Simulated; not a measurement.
# ScCu2: guest atoms put in, part 2 of 3

The task, for ScCu2: relax the crystal and test it as a host for H.

DFT r2SCAN, scalar-relativistic, plane waves, PAW. Earlier steps stand in the parts before.

### Step 7. The log goes on: 2 H put on empty site 1 of 1 host cells, relaxed

The log, continued:

```text
SCF iter   2: F=—  HF=-15434.666476 eV  |F-HF|=—  |Δ(HF+E_count)|=   9.90e-1  Δρ=1.82e-2  dr2=1.03e-1  dr2_τ=3.23e-3  ethr=5.92e-4  ⟨swp⟩=3.0  Hψ=3918  notcnv=0
SCF iter   3: F=—  HF=-15434.651202 eV  |F-HF|=—  |Δ(HF+E_count)|=   1.53e-2  Δρ=1.08e-2  dr2=3.24e-2  dr2_τ=5.43e-4  ethr=2.02e-4  ⟨swp⟩=2.0  Hψ=3267  notcnv=0  defer=46
SCF iter   4: F=—  HF=-15434.651471 eV  |F-HF|=—  |Δ(HF+E_count)|=   2.69e-4  Δρ=4.49e-3  dr2=7.65e-3  dr2_τ=8.75e-5  ethr=6.35e-5  ⟨swp⟩=2.1  Hψ=2905  notcnv=0  defer=46
SCF iter   5: F=—  HF=-15434.652430 eV  |F-HF|=—  |Δ(HF+E_count)|=   9.60e-4  Δρ=2.27e-3  dr2=2.67e-3  dr2_τ=2.79e-5  ethr=1.50e-5  ⟨swp⟩=2.8  Hψ=3338  notcnv=0  defer=46
SCF iter   6: F=—  HF=-15434.652541 eV  |F-HF|=—  |Δ(HF+E_count)|=   1.10e-4  Δρ=4.96e-4  dr2=2.36e-4  dr2_τ=3.02e-6  ethr=5.23e-6  ⟨swp⟩=2.1  Hψ=2486  notcnv=0  defer=46
SCF iter   7: F=—  HF=-15434.652597 eV  |F-HF|=—  |Δ(HF+E_count)|=   5.59e-5  Δρ=2.72e-4  dr2=5.21e-5  dr2_τ=6.54e-7  ethr=4.62e-7  ⟨swp⟩=2.0  Hψ=2823  notcnv=0  defer=46
SCF iter   8: F=—  HF=-15434.652597 eV  |F-HF|=—  |Δ(HF+E_count)|=   6.22e-7  Δρ=1.52e-4  dr2=9.44e-6  dr2_τ=7.19e-8  ethr=1.02e-7  ⟨swp⟩=2.0  Hψ=2628  notcnv=0  defer=46
SCF iter   9: F=—  HF=-15434.652598 eV  |F-HF|=—  |Δ(HF+E_count)|=   4.89e-7  Δρ=3.25e-5  dr2=5.52e-7  dr2_τ=9.45e-9  ethr=1.85e-8  ⟨swp⟩=2.1  Hψ=2925  notcnv=0  defer=46
SCF iter  10: F=-15434.652598 eV  HF=-15434.652598 eV  |F-HF|=5.70e-9  |Δ(HF+E_count)|=   1.14e-7  Δρ=8.47e-6  dr2=2.41e-8  dr2_τ=9.74e-10  ethr=9.80e-10  ⟨swp⟩=9.1  Hψ=9081  notcnv=0
SCF 6 converged in 10 iterations: F = -15434.652598 eV  dr2 = 2.41e-8
relax step   6: F+E_penalty+E_count = -15434.65259796 eV  Δ(F+E_penalty+E_count) = +3.523e-2 eV  max|allowed force component| = 7.301e-1 eV/Å  Δτ_max = 0.1249 Å  P = +1.646 GPa  Ω = 49.591 Å³  energy of the carried Pulay correction = -3.909e-3 eV  (10 SCF iters, dr2 threshold 5.00e-7 eV, rejected (line search))
Crystal: 5 atoms, lattice volume = 50.384 Å³
iter 1 solved again at ethr=1.57e-4 eV; its pass at ethr=3.10e-3 eV (dr2=8.03e-2 eV) is discarded
SCF iter   1: F=—  HF=-15434.164624 eV  |F-HF|=—  |Δ(HF+E_count)|=         —  Δρ=1.81e-2  dr2=8.00e-2  dr2_τ=9.57e-1  ethr=1.57e-4  ⟨swp⟩=2.0  Hψ=9366  notcnv=0
preconditioner: auto → Kerker (q_TF=auto, 2.734 Å⁻¹)  [metal: Δε(μ)=0.051 eV  Ē_g=6.466 eV  σ=0.100 eV  W_gap=0.28  n_scr=14 (ndim 8)  ℏωp=27.2 eV  f_vac=0.000  D(μ)=2.76/eV (n_scr^D=30)]
SCF iter   2: F=—  HF=-15434.722975 eV  |F-HF|=—  |Δ(HF+E_count)|=   5.58e-1  Δρ=1.16e-2  dr2=3.53e-2  dr2_τ=1.42e-3  ethr=1.57e-4  ⟨swp⟩=2.8  Hψ=3756  notcnv=0
SCF iter   3: F=—  HF=-15434.719450 eV  |F-HF|=—  |Δ(HF+E_count)|=   3.52e-3  Δρ=7.72e-3  dr2=2.11e-2  dr2_τ=2.36e-4  ethr=6.91e-5  ⟨swp⟩=2.5  Hψ=3603  notcnv=0  defer=14
SCF iter   4: F=—  HF=-15434.717394 eV  |F-HF|=—  |Δ(HF+E_count)|=   2.06e-3  Δρ=2.29e-3  dr2=1.99e-3  dr2_τ=7.81e-5  ethr=4.13e-5  ⟨swp⟩=2.0  Hψ=2708  notcnv=0  defer=14
SCF iter   5: F=—  HF=-15434.718143 eV  |F-HF|=—  |Δ(HF+E_count)|=   7.50e-4  Δρ=8.77e-4  dr2=4.88e-4  dr2_τ=1.26e-5  ethr=3.91e-6  ⟨swp⟩=2.0  Hψ=3314  notcnv=0  defer=14
SCF iter   6: F=—  HF=-15434.718291 eV  |F-HF|=—  |Δ(HF+E_count)|=   1.48e-4  Δρ=3.11e-4  dr2=9.28e-5  dr2_τ=9.52e-7  ethr=9.57e-7  ⟨swp⟩=2.1  Hψ=2590  notcnv=0  defer=14
SCF iter   7: F=—  HF=-15434.718307 eV  |F-HF|=—  |Δ(HF+E_count)|=   1.60e-5  Δρ=2.35e-4  dr2=2.40e-5  dr2_τ=2.18e-7  ethr=1.82e-7  ⟨swp⟩=2.1  Hψ=3203  notcnv=0  defer=14
SCF iter   8: F=—  HF=-15434.718304 eV  |F-HF|=—  |Δ(HF+E_count)|=   3.82e-6  Δρ=9.01e-5  dr2=4.55e-6  dr2_τ=2.64e-8  ethr=4.71e-8  ⟨swp⟩=2.1  Hψ=2748  notcnv=0  defer=14
SCF iter   9: F=—  HF=-15434.718301 eV  |F-HF|=—  |Δ(HF+E_count)|=   2.34e-6  Δρ=3.70e-5  dr2=1.12e-6  dr2_τ=8.96e-9  ethr=8.92e-9  ⟨swp⟩=2.2  Hψ=2569  notcnv=0  defer=14
SCF iter  10: F=—  HF=-15434.718301 eV  |F-HF|=—  |Δ(HF+E_count)|=   1.91e-7  Δρ=1.07e-5  dr2=4.13e-8  dr2_τ=6.09e-10  ethr=2.20e-9  ⟨swp⟩=2.0  Hψ=2762  notcnv=0  defer=14
SCF iter  11: F=—  HF=-15434.718301 eV  |F-HF|=—  |Δ(HF+E_count)|=   1.20e-9  Δρ=6.26e-6  dr2=1.44e-8  dr2_τ=8.86e-11  ethr=8.10e-11  ⟨swp⟩=2.1  Hψ=3213  notcnv=0  defer=14
SCF iter  12: F=—  HF=-15434.718301 eV  |F-HF|=—  |Δ(HF+E_count)|=   1.92e-9  Δρ=1.73e-6  dr2=1.49e-9  dr2_τ=2.42e-11  ethr=2.82e-11  ⟨swp⟩=2.0  Hψ=2481  notcnv=0  defer=14
SCF iter  13: F=-15434.718301 eV  HF=-15434.718301 eV  |F-HF|=7.28e-12  |Δ(HF+E_count)|=   1.44e-9  Δρ=9.96e-7  dr2=3.00e-10  dr2_τ=7.20e-12  ethr=2.26e-12  ⟨swp⟩=8.0  Hψ=8127  notcnv=0
the search or the solves at the SCF's close seem to have found levels that the self-consistency loop had missed (the run counts 1). By its estimate they hold under 1e-12 electrons; where the run keeps them, the occupations were computed again with them
SCF 7 converged in 13 iterations: F = -15434.718301 eV  dr2 = 3.00e-10
relax step   7: F+E_penalty+E_count = -15434.71830105 eV  Δ(F+E_penalty+E_count) = -3.047e-2 eV  max|allowed force component| = 4.230e-2 eV/Å  Δτ_max = 0.0380 Å  P = -0.427 GPa  Ω = 50.384 Å³  energy of the carried Pulay correction = -4.479e-3 eV  (13 SCF iters, accepted)
Crystal: 5 atoms, lattice volume = 50.183 Å³
iter 1 solved again at ethr=4.30e-6 eV; its pass at ethr=3.10e-3 eV (dr2=2.19e-3 eV) is discarded
SCF iter   1: F=—  HF=-15434.715814 eV  |F-HF|=—  |Δ(HF+E_count)|=         —  Δρ=2.48e-3  dr2=2.15e-3  dr2_τ=3.90e-3  ethr=4.30e-6  ⟨swp⟩=2.0  Hψ=8349  notcnv=0
preconditioner: auto → Kerker (q_TF=auto, 2.736 Å⁻¹)  [metal: Δε(μ)=0.052 eV  Ē_g=6.425 eV  σ=0.100 eV  W_gap=0.29  n_scr=14 (ndim 8)  ℏωp=27.2 eV  f_vac=0.000  D(μ)=2.54/eV (n_scr^D=30)]
SCF iter   2: F=—  HF=-15434.719387 eV  |F-HF|=—  |Δ(HF+E_count)|=   3.57e-3  Δρ=1.99e-3  dr2=1.03e-3  dr2_τ=2.18e-5  ethr=4.22e-6  ⟨swp⟩=2.0  Hψ=3336  notcnv=0
SCF iter   3: F=—  HF=-15434.719144 eV  |F-HF|=—  |Δ(HF+E_count)|=   2.43e-4  Δρ=5.33e-4  dr2=1.17e-4  dr2_τ=2.17e-6  ethr=2.03e-6  ⟨swp⟩=2.0  Hψ=2520  notcnv=0
SCF iter   4: F=—  HF=-15434.719147 eV  |F-HF|=—  |Δ(HF+E_count)|=   2.96e-6  Δρ=2.22e-4  dr2=1.72e-5  dr2_τ=6.35e-7  ethr=2.29e-7  ⟨swp⟩=2.0  Hψ=2523  notcnv=0
SCF iter   5: F=—  HF=-15434.719156 eV  |F-HF|=—  |Δ(HF+E_count)|=   8.63e-6  Δρ=1.95e-4  dr2=1.43e-5  dr2_τ=1.48e-7  ethr=3.37e-8  ⟨swp⟩=2.2  Hψ=3325  notcnv=0
SCF iter   6: F=—  HF=-15434.719157 eV  |F-HF|=—  |Δ(HF+E_count)|=   1.35e-6  Δρ=3.32e-5  dr2=9.17e-7  dr2_τ=1.59e-8  ethr=2.80e-8  ⟨swp⟩=2.0  Hψ=2480  notcnv=0
SCF iter   7: F=-15434.719157 eV  HF=-15434.719157 eV  |F-HF|=2.00e-7  |Δ(HF+E_count)|=   3.28e-7  Δρ=3.39e-5  dr2=4.97e-7  dr2_τ=3.25e-9  ethr=9.80e-10  ⟨swp⟩=6.8  Hψ=8609  notcnv=0
SCF 8 converged in 7 iterations: F = -15434.719157 eV  dr2 = 4.97e-7
relax step   8: F+E_penalty+E_count = -15434.71915704 eV  Δ(F+E_penalty+E_count) = -8.560e-4 eV  max|allowed force component| = 2.405e-3 eV/Å  Δτ_max = 0.0049 Å  P = +0.009 GPa  Ω = 50.183 Å³  energy of the carried Pulay correction = -4.335e-3 eV  (7 SCF iters, dr2 threshold 5.00e-7 eV, accepted)
Basis set: ecut = 500 eV, 1315 PW (Γ), FFT grids on a1+a3, a2+a3, a3, exchange–correlation on 108×108×144 points (64 copies of the dense FFT grid, shifted against one another)
Initial wavefunctions: pseudopotential atomic-orbital guess (no wavefunctions were taken with the density)
iter 1 solved again at ethr=4.04e-8 eV; its pass at ethr=3.10e-3 eV (dr2=2.06e-5 eV) is discarded
SCF iter   1: F=—  HF=-15434.725796 eV  |F-HF|=—  |Δ(HF+E_count)|=         —  Δρ=6.28e-4  dr2=2.04e-5  dr2_τ=9.74e-5  ethr=4.04e-8  ⟨swp⟩=3.1  Hψ=11065  notcnv=0
preconditioner: auto → Kerker (q_TF=auto, 2.736 Å⁻¹)  [metal: Δε(μ)=0.048 eV  Ē_g=6.442 eV  σ=0.100 eV  W_gap=0.27  n_scr=14 (ndim 8)  ℏωp=27.2 eV  f_vac=0.000  D(μ)=2.56/eV (n_scr^D=30)]
SCF iter   2: F=—  HF=-15434.726241 eV  |F-HF|=—  |Δ(HF+E_count)|=   4.45e-4  Δρ=6.48e-4  dr2=1.11e-4  dr2_τ=1.15e-5  ethr=3.99e-8  ⟨swp⟩=2.0  Hψ=3337  notcnv=0
SCF iter   3: F=—  HF=-15434.726379 eV  |F-HF|=—  |Δ(HF+E_count)|=   1.38e-4  Δρ=4.45e-4  dr2=5.42e-5  dr2_τ=3.56e-6  ethr=3.99e-8  ⟨swp⟩=2.0  Hψ=3347  notcnv=0
SCF iter   4: F=—  HF=-15434.726386 eV  |F-HF|=—  |Δ(HF+E_count)|=   6.80e-6  Δρ=4.36e-5  dr2=5.01e-7  dr2_τ=5.78e-8  ethr=3.99e-8  ⟨swp⟩=2.0  Hψ=3218  notcnv=0
SCF iter   5: F=—  HF=-15434.726391 eV  |F-HF|=—  |Δ(HF+E_count)|=   5.12e-6  Δρ=3.06e-5  dr2=1.83e-7  dr2_τ=2.03e-8  ethr=9.82e-10  ⟨swp⟩=2.0  Hψ=3350  notcnv=0
SCF iter   6: F=—  HF=-15434.726391 eV  |F-HF|=—  |Δ(HF+E_count)|=   2.58e-7  Δρ=4.70e-6  dr2=6.45e-9  dr2_τ=1.53e-9  ethr=3.59e-10  ⟨swp⟩=2.0  Hψ=2625  notcnv=0
SCF iter   7: F=-15434.726391 eV  HF=-15434.726391 eV  |F-HF|=9.00e-10  |Δ(HF+E_count)|=   5.01e-9  Δρ=1.94e-6  dr2=9.95e-10  dr2_τ=8.42e-11  ethr=2.26e-12  ⟨swp⟩=2.7  Hψ=6654  notcnv=0
SCF 9 converged in 7 iterations: F = -15434.726391 eV  dr2 = 9.95e-10
relax step   9: F+E_penalty+E_count = -15434.72639143 eV  Δ(F+E_penalty+E_count) = -7.234e-3 eV  max|allowed force component| = 3.552e-3 eV/Å  Δτ_max = 0.0000 Å  P = +0.069 GPa  Ω = 50.183 Å³  stress off target by 9.23e-2 GPa  SCF on the basis re-selected at this cell (its energy is not comparable with the rows above)  (7 SCF iters)
basis re-selected at this cell: Δ(F+E_penalty+E_count) = -7.234e-3 eV, ΔP = +0.059 GPa vs the last step (what re-selecting the basis moved, of the pressure what is left beyond the Pulay correction that the steps carried, after the strain that the cell walked since its last selection, with what the two solves' SCF thresholds leave and, on support functions, any second-order correction that the steps lacked; it is no measure of the basis error at this ecutwfc). The dense FFT grid was sized anew with the basis: this SCF ran on 27×27×36 points, the steps before it on 24×24×36, so part of this shift can come from that change (see relax.cell in the input reference). This SCF's stress stands 9.23e-2 GPa from its target on what of the cell is left free (relax.cell.stress_tol is 2.40e-1 GPa) and its largest allowed force component is 3.55e-3 eV/Å (relax.f_tol is 3.25e-2 eV/Å): within both
SCF converged after 7 iterations
Free energy (F): -15434.726391 eV
Harris-Foulkes:  -15434.726391 eV  (|F-HF|=9.00e-10)
Internal energy: -15434.713585 eV  (E = F + TS)
E sigma→0 (E₀):  -15434.719988 eV
Entropy (-TS):   -0.012806 eV (-2.561 meV/atom)
Fermi energy:    14.167318 eV
--- Per-component energies (eV) ---
  E_band       = -1044.208165
  E_kinetic    = 888.597281
  E_local      = -10296.440169  (includes V_loc(G=0)·N_el)
  E_nonlocal   = 872.995990
  E_hartree    = 4491.296892
  E_xc         = -287.115284
  E_vxc        = -418.863623  (∫ρ·V_xc dr)
  E_paw        = -4319.617027  (= ΣΔE_a)
  E_vpaw       = -1102.158114  (= ΣTr[D̂ρ^β])
  E_aug_tail   = -0.000349  (compensation charges beyond the density's cutoff)
  E_vtau       = 29.070031  (kinetic-family band-sum trace: ∫τ·v_τ [+ j·A + Jᵃ·Aᵃ] dr)
  E_ewald      = -6783.590211
  E_core_change = -0.840708  (= ΣΔE_core)
  E_smearing   = -0.012806  (= −TS)
  E_closure    = -0.000000  (closes the sum)
  Σ components = -15434.726391   (vs F -15434.726391, Δ=0.00e0)
--- Forces (eV/Å), atoms counted from 1 ---
  atom   1  Sc     0.00000000     0.00000000    -0.00000000
  atom   2  Cu     0.00000000     0.00000000     0.00355220
  atom   3  Cu     0.00000000     0.00000000    -0.00355220
  atom   4  H     -0.00000000     0.00000000     0.00000000
  atom   5  H      0.00000000     0.00000000     0.00000000
  max |Σ_I F_I| component: 4.19e-17 eV/Å
--- Stress (GPa, compression-positive) ---
        0.092342       0.000000       0.000000
        0.000000       0.092342       0.000000
        0.000000      -0.000000       0.020908
  P = ⅓ Tr σ = 0.0685 GPa (0.685 kbar)
--- Band table (eV; the first three rows and the last of 59) ---
  k-point 0: bands = ["-103.6753", "-103.6707", "-59.5209", "-59.4903", "-59.4903", "-59.4862", "-59.4862", "-59.4775", "-38.3127", "-16.0206", "-15.9225", "-15.9225", "2.5229", "7.3184", "9.2579", "9.5356", "9.5465", "9.5854", "9.7720", "9.7720", "9.9089", "9.9089", "10.3859", "11.5473", "14.3197", "14.4631", "14.4631", "14.6704", "16.4009", "16.7615", "18.3068"]
  k-point 1: bands = ["-103.6752", "-103.6707", "-59.5206", "-59.4906", "-59.4895", "-59.4875", "-59.4862", "-59.4775", "-38.3105", "-16.0182", "-15.9378", "-15.9355", "2.9037", "7.1731", "9.1675", "9.4626", "9.5364", "9.5548", "9.7166", "9.8339", "9.9313", "9.9380", "10.4258", "11.9162", "13.0734", "14.2816", "14.3620", "15.8408", "15.9563", "17.2098", "17.9923"]
  k-point 2: bands = ["-103.6749", "-103.6710", "-59.5199", "-59.4913", "-59.4907", "-59.4872", "-59.4861", "-59.4777", "-38.3052", "-16.0129", "-15.9720", "-15.9668", "3.9775", "6.8404", "8.9600", "9.3823", "9.4220", "9.5314", "9.7487", "9.8595", "10.0062", "10.0765", "10.5209", "11.8971", "12.3097", "14.1107", "14.5791", "14.6074", "16.3333", "16.7887", "17.8923"]
  k-point 58: bands = ["-103.6740", "-103.6719", "-59.5162", "-59.4939", "-59.4939", "-59.4826", "-59.4826", "-59.4822", "-38.3118", "-16.0409", "-15.9236", "-15.9236", "3.6005", "6.8664", "7.9371", "8.8553", "9.4948", "9.4948", "9.7756", "10.0473", "10.1621", "10.3246", "10.3246", "10.6769", "13.9376", "15.4666", "15.8205", "15.9029", "15.9029", "16.3764", "16.4079"]
--- Relaxed structure (8 steps of the walk, 7 accepted, 1 SCFs on fresh bases) ---
  F+E_penalty+E_count = -15434.72639143 eV   max|allowed force component| = 3.552e-3 eV/Å   (the final SCF, on the basis selected at the relaxed cell)
  cell:  # Å, volume = 50.1828 Å³
    - [-1.7796879205176814, 1.7796879205176814, 3.9610177813130893]
    - [1.7796879205176814, -1.7796879205176814, 3.9610177813130893]
    - [1.7796879205176814, 1.7796879205176814, -3.9610177813130893]
  atoms:
    - { symbol: Sc, position: [1.0, 1.0, 1.0044137464325388e-32] }
    - { symbol: Cu, position: [0.6571947768746124, 0.6571947768746124, -1.958689408223061e-34] }
    - { symbol: Cu, position: [0.3428052231253877, 0.3428052231253877, 1.0] }
    - { symbol: H, position: [0.25, 0.75, 0.5] }
    - { symbol: H, position: [0.75, 0.25, 0.5] }
```

Wall time 1.7 min (2 threads of Arm Neoverse N1, shared host); peak memory 0.55 GiB.

Relaxation path:

```
step  energy from step 1 (eV/cell)  largest force component (eV/Å)  pressure (GPa)  volume (Å³)
   1                        0.0000                          0.7479           20.37        44.49
   2                       -0.3397                          0.5150            2.64        49.97
   3                       -0.3796                          0.3838            0.81        50.55
   4                       -0.5248                          0.3128           -1.95        51.32
   5                       -0.5508                          0.3346           -1.61        51.09
  6x                       -0.5156                          0.7301            1.65        49.59
   7                       -0.5813                          0.0423           -0.43        50.38
   8                       -0.5822                          0.0024            0.01        50.18
   9                       -0.5894                          0.0036            0.07        50.18
```

Step 1 is the start. Step 9 repeats the geometry before on a plane-wave basis chosen anew for that cell, so the energy can jump there without any move; the table keeps such jumps. 1 step was tried and not accepted (marked x).

| input's cell | before | after | change |
| --- | --- | --- | --- |
| a (Å) | 4.758 | 4.693 | -1.4 % |
| b (Å) | 4.758 | 4.693 | -1.4 % |
| c (Å) | 4.758 | 4.693 | -1.4 % |
| α (°) | 139.79 | 135.43 | -4.36° |
| β (°) | 139.79 | 135.43 | -4.36° |
| γ (°) | 58.18 | 64.86 | +6.69° |
| volume (Å³/atom) | 8.90 | 10.04 | +12.8 % |

The largest move, 0.14 Å, apart from the change of the cell, is shared by several atoms, Cu2 among them.

(Part 2 of 3 ends here.)
